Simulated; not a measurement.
**Ionisation energy and size from B³⁺ to Ne³⁺**

Aim: how ionisation energy and size change along these elements, and how far this level of theory lands from NIST. Each species and its ion are run in their NIST ground configurations.

Method: scalar-relativistic Kohn-Sham, r2SCAN, spin-polarised, spherical densities, finite nucleus; open shells are filled with parallel spins first. Code: a radial shooting solver on a logarithmic mesh, Libxc functionals.

**Experimental background.**

NIST Atomic Spectra Database reports: ionisation energy of C³⁺ 64.4935 eV; ionisation energy of N³⁺ 77.4735 eV; ionisation energy of O³⁺ 77.4135 eV.

How close the calculation comes is told below.

## 1. What is computed

| Property | Result |
| --- | --- |
| species | B³⁺, C³⁺, N³⁺, O³⁺, F³⁺, Ne³⁺ |
| runs | 12, each species and its next ion |

In the logs a row gives level, spin channel, occupation and eigenvalue; Etot, Ekin, Encl (electron-nucleus), Eh (Hartree) and Exc are energies, all in hartree; err is the last residual, it the number of iterations.

## 2. B³⁺, [He]

Input:

```text
Z 5
configuration [He]
relativity scalar-relativistic
functional r2scan,r2scan
spin polarised
nucleus finite rms 2.406 fm
c 137.035999084
```

What it wrote:

```text
1s      1   1.0000          -8.61427253
1s      2   1.0000          -8.61427253
Etot -22.040236340698865
Ekin 22.014313541452996
Encl -46.9064461990732
Eh 5.798549528958697
Exc -2.946653212037358
err 7.391304845952542e-07
it 11
```

1s is the highest filled level (-234.41 eV).

Sizes of the orbitals, from the radial functions (bohr):

```tsv
level	occupation	energy (eV)	<r>	outermost maximum (interpolated)	90 % within	nodes
1s	2	-234.41	0.3252	0.210	0.583	0
```

Radial density 4πr²ρ:

```tsv
r (bohr)	4πr²ρ (e/bohr)
0.0101	0.08069
0.0127	0.1250
0.0160	0.1922
0.0202	0.2932
0.0254	0.4422
0.0321	0.6581
0.0402	0.9505
0.0506	1.362
0.0639	1.900
0.0805	2.562
0.102	3.314
0.128	4.068
0.162	4.679
0.204	4.964
0.257	4.767
0.324	4.044
0.405	2.984
0.511	1.806
0.645	0.8613
0.813	0.3049
1.03	0.07425
1.29	0.01132
```

## 3. B⁴⁺, 1s1

Changes since step 2:

```diff
@@ -1,3 +1,3 @@
 Z 5
-configuration [He]
+configuration 1s1
 relativity scalar-relativistic
```

What it wrote:

```text
1s      1   1.0000         -11.47134206
Etot -12.504406823656906
Ekin 12.512834864247223
Encl -25.01689157187278
Eh 1.561291429224266
Exc -1.5616415452556143
err 5.672312292027185e-07
it 9
```

Ionisation energy of B³⁺: 259.48 eV.

## 4. C³⁺, [He] 2s1

Input:

```text
Z 6
configuration [He] 2s1
relativity scalar-relativistic
functional r2scan,r2scan
spin polarised
nucleus finite rms 2.4702 fm
c 137.035999084
```

What it wrote:

```text
1s      1   1.0000         -12.34515388
2s      1   1.0000          -2.13410207
1s      2   1.0000         -12.31191132
2s      2   0.0000          -1.45099353
Etot -34.79022567356358
Ekin 34.77072202011956
Encl -74.91323202533354
Eh 9.352743655035326
Exc -4.000459323384922
err 7.492482277822035e-07
it 18
```

2s up is the highest filled level (-58.072 eV).

## 5. C⁴⁺, [He]

Changes since step 4:

```diff
@@ -1,3 +1,3 @@
 Z 6
-configuration [He] 2s1
+configuration [He]
 relativity scalar-relativistic
```

What it wrote:

```text
1s      1   1.0000         -13.28566191
1s      2   1.0000         -13.28566191
Etot -32.42367039153898
Ekin 32.41241201680837
Encl -68.31367164121026
Eh 7.05093411618025
Exc -3.5733448833173362
err 5.324128503219563e-07
it 11
```

Ionisation energy of C³⁺: 64.397 eV.

## 6. N³⁺, [He] 2s2

Input:

```text
Z 7
configuration [He] 2s2
relativity scalar-relativistic
functional r2scan,r2scan
spin polarised
nucleus finite rms 2.5582 fm
c 137.035999084
```

What it wrote:

```text
1s      1   1.0000         -16.73877148
2s      1   1.0000          -2.51811368
1s      2   1.0000         -16.73877148
2s      2   1.0000          -2.51811368
Etot -51.192651691872214
Ekin 51.166667969838116
Encl -111.59501936755859
Eh 14.45016010686006
Exc -5.2144604010118005
err 1.1318991871965734e-07
it 15
```

The top filled level is 2s, -68.521 eV.

## 7. N⁴⁺, [He] 2s1

Changes since step 6:

```diff
@@ -1,3 +1,3 @@
 Z 7
-configuration [He] 2s2
+configuration [He] 2s1
 relativity scalar-relativistic
```

What it wrote:

```text
1s      1   1.0000         -17.81641193
2s      1   1.0000          -3.30971574
1s      2   1.0000         -17.77369294
2s      2   0.0000          -2.46004760
Etot -48.40454090695081
Ekin 48.41111585731149
Encl -103.19820390635056
Eh 11.106031977865861
Exc -4.723484835777603
err 1.9834823180034263e-07
it 18
```

Ionisation energy of N³⁺: 75.868 eV.

## 8. O³⁺, [He] 2s2 2p1

Input:

```text
Z 8
configuration [He] 2s2 2p1
relativity scalar-relativistic
functional r2scan,r2scan
spin polarised
nucleus finite rms 2.6991 fm
c 137.035999084
```

What it wrote:

```text
1s      1   1.0000         -21.79111198
2s      1   1.0000          -3.01897261
2p      1   1.0000          -2.43789349
1s      2   1.0000         -21.73902034
2s      2   1.0000          -2.87659950
2p      2   0.0000          -2.28884042
Etot -71.22766923165872
Ekin 71.21364389922466
Encl -157.41642266300497
Eh 21.68660654949875
Exc -6.711497017377175
err 2.2580772250628142e-07
it 16
```

The top filled level is 2p up, -66.338 eV.

## 9. O⁴⁺, [He] 2s2

Changes since step 8:

```diff
@@ -1,3 +1,3 @@
 Z 8
-configuration [He] 2s2 2p1
+configuration [He] 2s2
 relativity scalar-relativistic
```

What it wrote:

```text
1s      1   1.0000         -23.00033332
2s      1   1.0000          -3.79292672
1s      2   1.0000         -23.00033332
2s      2   1.0000          -3.79292672
Etot -68.39081604291445
Ekin 68.406801910611
Encl -147.62160697686835
Eh 16.859046048838394
Exc -6.0350570254954965
err 5.2366873561619006e-08
it 15
```

Ionisation energy of O³⁺: 77.195 eV.

## 10. F³⁺, [He] 2s2 2p2

Input:

```text
Z 9
configuration [He] 2s2 2p2
relativity scalar-relativistic
functional r2scan,r2scan
spin polarised
nucleus finite rms 2.8976 fm
c 137.035999084
```

What it wrote:

```text
1s      1   1.0000         -27.51313211
2s      1   1.0000          -3.51227761
2p      1   2.0000          -2.79100943
1s      2   1.0000         -27.40300810
2s      2   1.0000          -3.23871665
2p      2   0.0000          -2.49508423
Etot -95.53463244794312
Ekin 95.55942791182781
Encl -213.84309339386783
Eh 31.28679842597547
Exc -8.537765391878562
err 3.457420141933763e-07
it 16
```

2p up is the highest filled level (-75.947 eV).

## 11. F⁴⁺, [He] 2s2 2p1

Changes since step 10:

```diff
@@ -1,3 +1,3 @@
 Z 9
-configuration [He] 2s2 2p2
+configuration [He] 2s2 2p1
 relativity scalar-relativistic
```

What it wrote:

```text
1s      1   1.0000         -28.82323612
2s      1   1.0000          -4.40466598
2p      1   1.0000          -3.71070400
1s      2   1.0000         -28.75672025
2s      2   1.0000          -4.23724905
2p      2   0.0000          -3.52930713
Etot -92.28851679193762
Ekin 92.33790918294885
Encl -201.97884034378882
Eh 25.017524157084495
Exc -7.665109788182156
err 6.43586060420064e-07
it 14
```

E(F⁴⁺) − E(F³⁺) = 88.331 eV.

## 12. Ne³⁺, [He] 2s2 2p3

Input:

```text
Z 10
configuration [He] 2s2 2p3
relativity scalar-relativistic
functional r2scan,r2scan
spin polarised
nucleus finite rms 3.0055 fm
c 137.035999084
```

What it wrote:

```text
1s      1   1.0000         -33.91174394
2s      1   1.0000          -4.01346962
2p      1   3.0000          -3.13449005
1s      2   1.0000         -33.73903543
2s      2   1.0000          -3.60819161
2p      2   0.0000          -2.69237113
Etot -124.44475692355215
Ekin 124.54107606577227
Encl -281.85895540555543
Eh 43.573256806629885
Exc -10.700134390398873
err 1.0650320978986155e-07
it 16
```

The top filled level is 2p up, -85.294 eV.

## 13. Ne⁴⁺, [He] 2s2 2p2

Changes since step 12:

```diff
@@ -1,3 +1,3 @@
 Z 10
-configuration [He] 2s2 2p3
+configuration [He] 2s2 2p2
 relativity scalar-relativistic
```

What it wrote:

```text
1s      1   1.0000         -35.31445350
2s      1   1.0000          -5.00143801
2p      1   2.0000          -4.15373768
1s      2   1.0000         -35.17823565
2s      2   1.0000          -4.68499071
2p      2   0.0000          -3.80145475
Etot -120.80706181634216
Ekin 120.92445970158613
Encl -267.80513795110886
Eh 35.72617329328917
Exc -9.652556860108596
err 8.601388173896068e-07
it 14
```

Ionisation energy of Ne³⁺: 98.987 eV.

## 14. What came out

```tsv
species	configuration	Δ-SCF (eV)	NIST (eV)	−ε(HOMO) (eV)	its level	widest level	its <r> (bohr)
B³⁺	[He]	259.48	259.37 (theory)	234.41	1s	1s	0.325
C³⁺	[He] 2s1	64.397	64.494 (exp.)	58.072	2s	2s	1.28
N³⁺	[He] 2s2	75.868	77.474 (exp.)	68.521	2s	2s	1.11
O³⁺	[He] 2s2 2p1	77.195	77.414 (exp.)	66.338	2p	2s	0.987
F³⁺	[He] 2s2 2p2	88.331	87.18 (semi-emp.)	75.947	2p	2s	0.891
Ne³⁺	[He] 2s2 2p3	98.987	97.190 (semi-emp.)	85.294	2p	2s	0.813
```

Reference values: NIST Atomic Spectra Database (exp. measured, semi-emp. semi-empirical, theory a theoretical value adopted there). By these runs, which need not match the measured order, B³⁺ holds its electron most tightly (259.48 eV) and C³⁺ least (64.397 eV); the widest outer orbital is the 2s of C³⁺. The Δ-SCF values miss the measured or semi-empirical entries by +0.1 % in the signed mean; the largest miss is -2.1 % (N³⁺). For O³⁺, F³⁺, Ne³⁺ the highest level isn't the widest one, so −ε(HOMO) and <r> belong to different orbitals, and Δ-SCF follows the ion's typed configuration. Open shells are spherical and high-spin; term and fine-structure splittings are not resolved.

Cost: 12 timed runs behind this took 0.03 to 0.09 s of wall time each (median 0.08 s), on one thread (processor not recorded).
